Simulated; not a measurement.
**GeH₃F (singlet): the correlation ladder at distance Ge1–F2 = 3.264 Å, cc-pVDZ**

Aim: climb from Hartree-Fock through coupled cluster and multireference methods for GeH₃F (singlet) at one geometry and basis, and see what each rung misses.

Computed with an electronic-structure code, Gaussian basis. Level: cc-pVDZ, core rule «outside noble gas», up to 15 orbitals frozen.

The runs, in order: UHF; CCSD(T) on RHF; CCSD(T) on UHF; BCCD(T) on RHF; CISD; CCSDT(Q) on RHF; CCSDT(Q) on UHF; CASSCF and MRCISD+Q, 2 electrons in 2 orbitals; CASSCF and NEVPT2, 2 electrons in 2 orbitals; CASSCF and NEVPT2, 14 electrons in 11 orbitals.

36 further runs of the same task are left out: 7 for a known fault of the program, 1 for a mislabelled method, 26 that didn't finish, 2 set aside as unsound or not needed.

**1. What is computed**

The geometry derives from a PBE0/def2-TZVP stationary point (not a proven minimum). One bond is set to the value named and the two fragments are kept rigid. No spin-orbit coupling is included. The filled d shell of Ge may be among the frozen orbitals whatever the setting's name suggests; the logs give the count.

5 atoms, charge 0, spin multiplicity 1.

Atoms are counted from 1 here; the program's logs count them from 0.

Bond lengths: Ge1–H3 1.533 Å, Ge1–H4 1.533 Å, Ge1–H5 1.533 Å. Angles: H3–Ge1–H4 112.5°, H3–Ge1–H5 112.5°, H4–Ge1–H5 112.5°.

In the tables R marks a restricted determinant and U an unrestricted one; 'valence' is the active space of 14 electrons in 11 orbitals; 'pair' is the active space of 2 electrons in 2 orbitals; energies count from the table's Hartree-Fock row.

**2. UHF**

Contents of in.yaml:

```yaml
crystal:
  periodic: [false, false, false]
  atoms:
    - {symbol: Ge, position_ang: [-0.641350, -0.004588, 0.002948]}
    - {symbol: F, position_ang: [2.622532, 0.018759, -0.012055]}
    - {symbol: H, position_ang: [-1.080775, 1.464277, 0.005888]}
    - {symbol: H, position_ang: [-1.059123, -0.744419, 1.279186]}
    - {symbol: H, position_ang: [-1.070854, -0.742825, -1.270315]}
basis:
  gaussian: {orbitals: cc-pVDZ}
magnetization: {spin_polarized: true, initial_magnetization: 0}
hamiltonian: {xc: hf}
output: {orbitals: {seedname: orbitals}}
```

The run is started by

```
> dft run in.yaml --threads 1 --pin off --events-out ev --progress --plain --max-ram 2393MiB
```

What it wrote:

```text
Functional definition: HF
  name "HF"
  cite "Fock, Z. Phys. 61, 126 (1930) doi:10.1007/BF01340294"
  parent pbe
  exchange = exact_x
  correlation = 0
585 factors; integrals over basis functions are off by at most 9.9e-4 eV
mean field evaluation 1: about -59217.1441 eV, gradient 2.9e1 eV
mean field evaluation 2: about -59217.1442 eV, gradient 2.9e1 eV
mean field evaluation 4: about -59220.8553 eV, gradient 3.8e0 eV
mean field evaluation 8: about -59220.9595 eV, gradient 1.1e-1 eV
mean field evaluation 16: about -59222.9896 eV, gradient 4.9e0 eV
mean field evaluation 32: about -59220.6843 eV, gradient 8.8e0 eV
mean field evaluation 64: about -59223.0220 eV, gradient 5.3e-1 eV
mean field evaluation 96: about -59223.0240 eV, gradient 1.1e-1 eV
mean field evaluation 128: about -59220.9596 eV, gradient 1.4e-4 eV
mean field -59223.18989763 eV, -2176.4120858178 hartree, gradient 5.1e-6 eV, S^2 0.962851; 5 other end points of the search recorded, 0 dependent functions left out
reference -59223.18989763 eV, -2176.4120858178 hartree; 22, 22 occupied and 34, 34 virtual orbitals, 585 factors
Total energy: -59223.18989763 eV, -2176.4120858178 hartree
```

Wall time 1.5 s (1 thread of Intel Xeon 6975P-C, shared host).

From the report: ⟨S²⟩ of the determinant 0.963 (pure singlet: 0.00). The determinant is far from a pure spin state, so its energy mixes those of several spin states (harmless only where they are near-degenerate, as at dissociation).

The unrestricted solution breaks the spin symmetry, so the restricted determinant is unstable here.

**3. CCSD(T) on RHF**

Changes to in.yaml since step 2:

```diff
@@ -10,4 +10,3 @@
   gaussian: {orbitals: cc-pVDZ}
-magnetization: {spin_polarized: true, initial_magnetization: 0}
-hamiltonian: {xc: hf}
-output: {orbitals: {seedname: orbitals}}
+magnetization: {spin_polarized: false}
+correlation: {method: ccsd_t, electrons: outside_noble_gas}
```

Same command.

What it wrote (excerpt; [...] marks lines left out):

```text
Functional definition: HF
  name "HF"
  cite "Fock, Z. Phys. 61, 126 (1930) doi:10.1007/BF01340294"
  parent pbe
[...]
585 factors; integrals over basis functions are off by at most 9.9e-4 eV
[...]
mean field -59220.95957627 eV, -2176.3301230197 hartree, gradient 1.9e-6 eV, S^2 0.000000; 0 other end points of the search recorded, 0 dependent functions left out; unrestricted orbitals would lower it
[...]
unrestricted determinant -59223.18989760 eV, -2176.4120858170 hartree, S^2 0.9629
15 core orbitals not correlated: weight in the atoms' cores, before any rotation towards them, 1.000 or more for the frozen orbitals, at most 0.000 for the correlated occupied ones
reference -59220.95957627 eV, -2176.3301230197 hartree; 7, 7 occupied and 34, 34 virtual orbitals, 585 factors
second order -8.46701946 eV of doubles, -0.00000000 eV of singles
cycle   1  -8.36180079 eV  change    4.9e-2 eV  update   2.6e-1
[...]
cycle  14  -9.40354742 eV  change   -8.4e-6 eV  update   8.1e-6
perturbative correction -0.84192422 eV, -0.0309401443 hartree
WARN: these amplitudes may be one of several solutions (largest doubles amplitude 0.39, level shift 0.24 eV)
Total energy: -59231.20504790 eV, -2176.7066371577 hartree
```

Wall time 0.93 s (1 thread of Intel Xeon 6975P-C, shared host).

From the report: correlation -10.2455 eV; T1 0.091; largest double amplitude 0.39. The report flags that the cluster equations may have other roots.

**4. CCSD(T) on UHF**

Changes to in.yaml since step 3:

```diff
@@ -10,3 +10,3 @@
   gaussian: {orbitals: cc-pVDZ}
-magnetization: {spin_polarized: false}
+magnetization: {spin_polarized: true, initial_magnetization: 0}
 correlation: {method: ccsd_t, electrons: outside_noble_gas}
```

Same command.

What it wrote (excerpt; [...] marks lines left out):

```text
Functional definition: HF
  name "HF"
  cite "Fock, Z. Phys. 61, 126 (1930) doi:10.1007/BF01340294"
  parent pbe
[...]
585 factors; integrals over basis functions are off by at most 9.9e-4 eV
[...]
mean field -59223.18989763 eV, -2176.4120858178 hartree, gradient 1.7e-6 eV, S^2 0.962851; 13 other end points of the search recorded, 0 dependent functions left out
determinant -59223.18989763 eV, -2176.4120858178 hartree, with singles and doubles -59230.62814827 eV, -2176.6854364873 hartree
determinant -59223.02426879 eV, -2176.4059990704 hartree, with singles and doubles -59230.34059040 eV, -2176.6748689302 hartree
determinant -59220.95957627 eV, -2176.3301230197 hartree, with singles and doubles -59230.33477296 eV, -2176.6746551435 hartree
determinant -59223.18989763 eV, -2176.4120858178 hartree, with singles and doubles -59230.65871842 eV, -2176.6865599194 hartree
determinant -59223.02426879 eV, -2176.4059990704 hartree, with singles and doubles -59230.34081505 eV, -2176.6748771863 hartree
determinant -59220.95957627 eV, -2176.3301230197 hartree, with singles and doubles -59230.36312709 eV, -2176.6756971384 hartree
15 core orbitals not correlated: weight in the atoms' cores, before any rotation towards them, 0.998 or more for the frozen orbitals, at most 0.001 for the correlated occupied ones
reference -59223.18989763 eV, -2176.4120858178 hartree; 7, 7 occupied and 34, 34 virtual orbitals, 585 factors
second order -6.39071287 eV of doubles, -0.00000000 eV of singles
cycle   1  -7.46881970 eV  change    1.1e-6 eV  update   3.5e-6
perturbative correction -0.11088557 eV, -0.0040749694 hartree
Total energy: -59230.76960290 eV, -2176.6906348488 hartree
```

Run time: 11 s. Hardware: 1 thread of Intel Xeon 6975P-C, shared host.

From the report: ⟨S²⟩ of the determinant 0.963 (pure singlet: 0.00); correlation -7.5797 eV; T1 0.039; largest double amplitude 0.12. The determinant is far from a pure spin state, so its energy mixes those of several spin states (harmless only where they are near-degenerate, as at dissociation).

**5. BCCD(T) on RHF**

Changes to in.yaml since step 4:

```diff
@@ -10,3 +10,3 @@
   gaussian: {orbitals: cc-pVDZ}
-magnetization: {spin_polarized: true, initial_magnetization: 0}
-correlation: {method: ccsd_t, electrons: outside_noble_gas}
+magnetization: {spin_polarized: false}
+correlation: {method: bccd_t, electrons: outside_noble_gas}
```

The command is unchanged.

What it wrote (excerpt; [...] marks lines left out):

```text
Functional definition: HF
  name "HF"
  cite "Fock, Z. Phys. 61, 126 (1930) doi:10.1007/BF01340294"
  parent pbe
[...]
585 factors; integrals over basis functions are off by at most 9.9e-4 eV
[...]
mean field -59220.95957627 eV, -2176.3301230197 hartree, gradient 1.9e-6 eV, S^2 0.000000; 0 other end points of the search recorded, 0 dependent functions left out; unrestricted orbitals would lower it
[...]
unrestricted determinant -59223.18989760 eV, -2176.4120858170 hartree, S^2 0.9629
15 core orbitals not correlated: weight in the atoms' cores, before any rotation towards them, 1.000 or more for the frozen orbitals, at most 0.000 for the correlated occupied ones
reference -59220.95957627 eV, -2176.3301230197 hartree; 7, 7 occupied and 34, 34 virtual orbitals, 585 factors
second order -8.46701946 eV of doubles, -0.00000000 eV of singles
cycle   1  -8.11529749 eV  change    3.0e-1 eV  update   2.6e-1
[...]
cycle  14  -9.39773647 eV  change    1.1e-5 eV  update   1.4e-5
perturbative correction -0.50187962 eV, -0.0184437360 hartree
WARN: these amplitudes may be one of several solutions (largest doubles amplitude 0.35, level shift 0.24 eV)
Total energy: -59230.85919236 eV, -2176.6939272010 hartree
```

It took 1.2 s on 1 thread of Intel Xeon 6975P-C, shared host.

From the report: correlation -9.8996 eV; largest double amplitude 0.35. The report flags that the cluster equations may have other roots.

**6. CISD**

Changes to in.yaml since step 5:

```diff
@@ -10,3 +10,2 @@
   gaussian: {orbitals: cc-pVDZ}
-magnetization: {spin_polarized: false}
-correlation: {method: bccd_t, electrons: outside_noble_gas}
+correlation: {active_space: {ras: {orbitals: [7, 0, 34], electrons: 14, max_holes: 2, max_particles: 2}, fixed_orbitals: true}}
```

Launched as before.

What it wrote:

```text
Functional definition: HF
  name "HF"
  cite "Fock, Z. Phys. 61, 126 (1930) doi:10.1007/BF01340294"
  parent pbe
  exchange = exact_x
  correlation = 0
585 factors; integrals over basis functions are off by at most 9.9e-4 eV
mean field evaluation 1: about -59217.1441 eV, gradient 4.1e1 eV
mean field evaluation 2: about -59217.1442 eV, gradient 4.1e1 eV
mean field evaluation 4: about -59220.8552 eV, gradient 5.4e0 eV
mean field evaluation 8: about -59220.9595 eV, gradient 1.4e-1 eV
mean field -59220.95957627 eV, -2176.3301230197 hartree, gradient 1.9e-6 eV, S^2 0.000000; 0 other end points of the search recorded, 0 dependent functions left out
reference -59220.95957627 eV, -2176.3301230197 hartree; 22, 22 occupied and 34, 34 virtual orbitals, 585 factors
state -59229.24167238 eV, -2176.6344844381 hartree
Total energy: -59229.24167238 eV, -2176.6344844381 hartree
```

Wall time 1.1 s (1 thread of Intel Xeon 6975P-C, shared host).

From the report: 40,855 determinants.

**7. CCSDT(Q) on RHF**

Changes to in.yaml since step 6:

```diff
@@ -10,2 +10,3 @@
   gaussian: {orbitals: cc-pVDZ}
-correlation: {active_space: {ras: {orbitals: [7, 0, 34], electrons: 14, max_holes: 2, max_particles: 2}, fixed_orbitals: true}}
+magnetization: {spin_polarized: false}
+correlation: {method: ccsdt_q, electrons: outside_noble_gas}
```

Launched as before.

What it wrote (excerpt; [...] marks lines left out):

```text
Functional definition: HF
  name "HF"
  cite "Fock, Z. Phys. 61, 126 (1930) doi:10.1007/BF01340294"
  parent pbe
[...]
1042 factors; integrals over basis functions are off by at most 1.3e-7 eV
[...]
mean field -59220.95968196 eV, -2176.3301269039 hartree, gradient 2.6e-6 eV, S^2 0.000000; 0 other end points of the search recorded, 0 dependent functions left out; unrestricted orbitals would lower it
[...]
unrestricted determinant -59223.19001086 eV, -2176.4120899792 hartree, S^2 0.9629
15 core orbitals not correlated: weight in the atoms' cores, before any rotation towards them, 1.000 or more for the frozen orbitals, at most 0.000 for the correlated occupied ones
reference -59220.95968196 eV, -2176.3301269039 hartree; 7, 7 occupied and 34, 34 virtual orbitals, 1042 factors
second order -8.46707951 eV of doubles, -0.00000000 eV of singles
cycle   1  -8.36180921 eV  change    4.9e-2 eV  update   2.7e-1
[...]
cycle  25  -9.95682166 eV  change    7.0e-7 eV  update   1.1e-6
perturbative correction -0.09079406 eV, -0.0033366201 hartree
WARN: these amplitudes may be one of several solutions (largest doubles amplitude 0.58, level shift 0.24 eV)
Total energy: -59231.00729768 eV, -2176.6993699709 hartree
```

It took 10 s on 1 thread of Intel Xeon 6975P-C, shared host.

From the report: correlation -10.0476 eV; T1 0.108; largest double amplitude 0.58. The report flags that the cluster equations may have other roots.

(Part 1 of 2 ends here.)
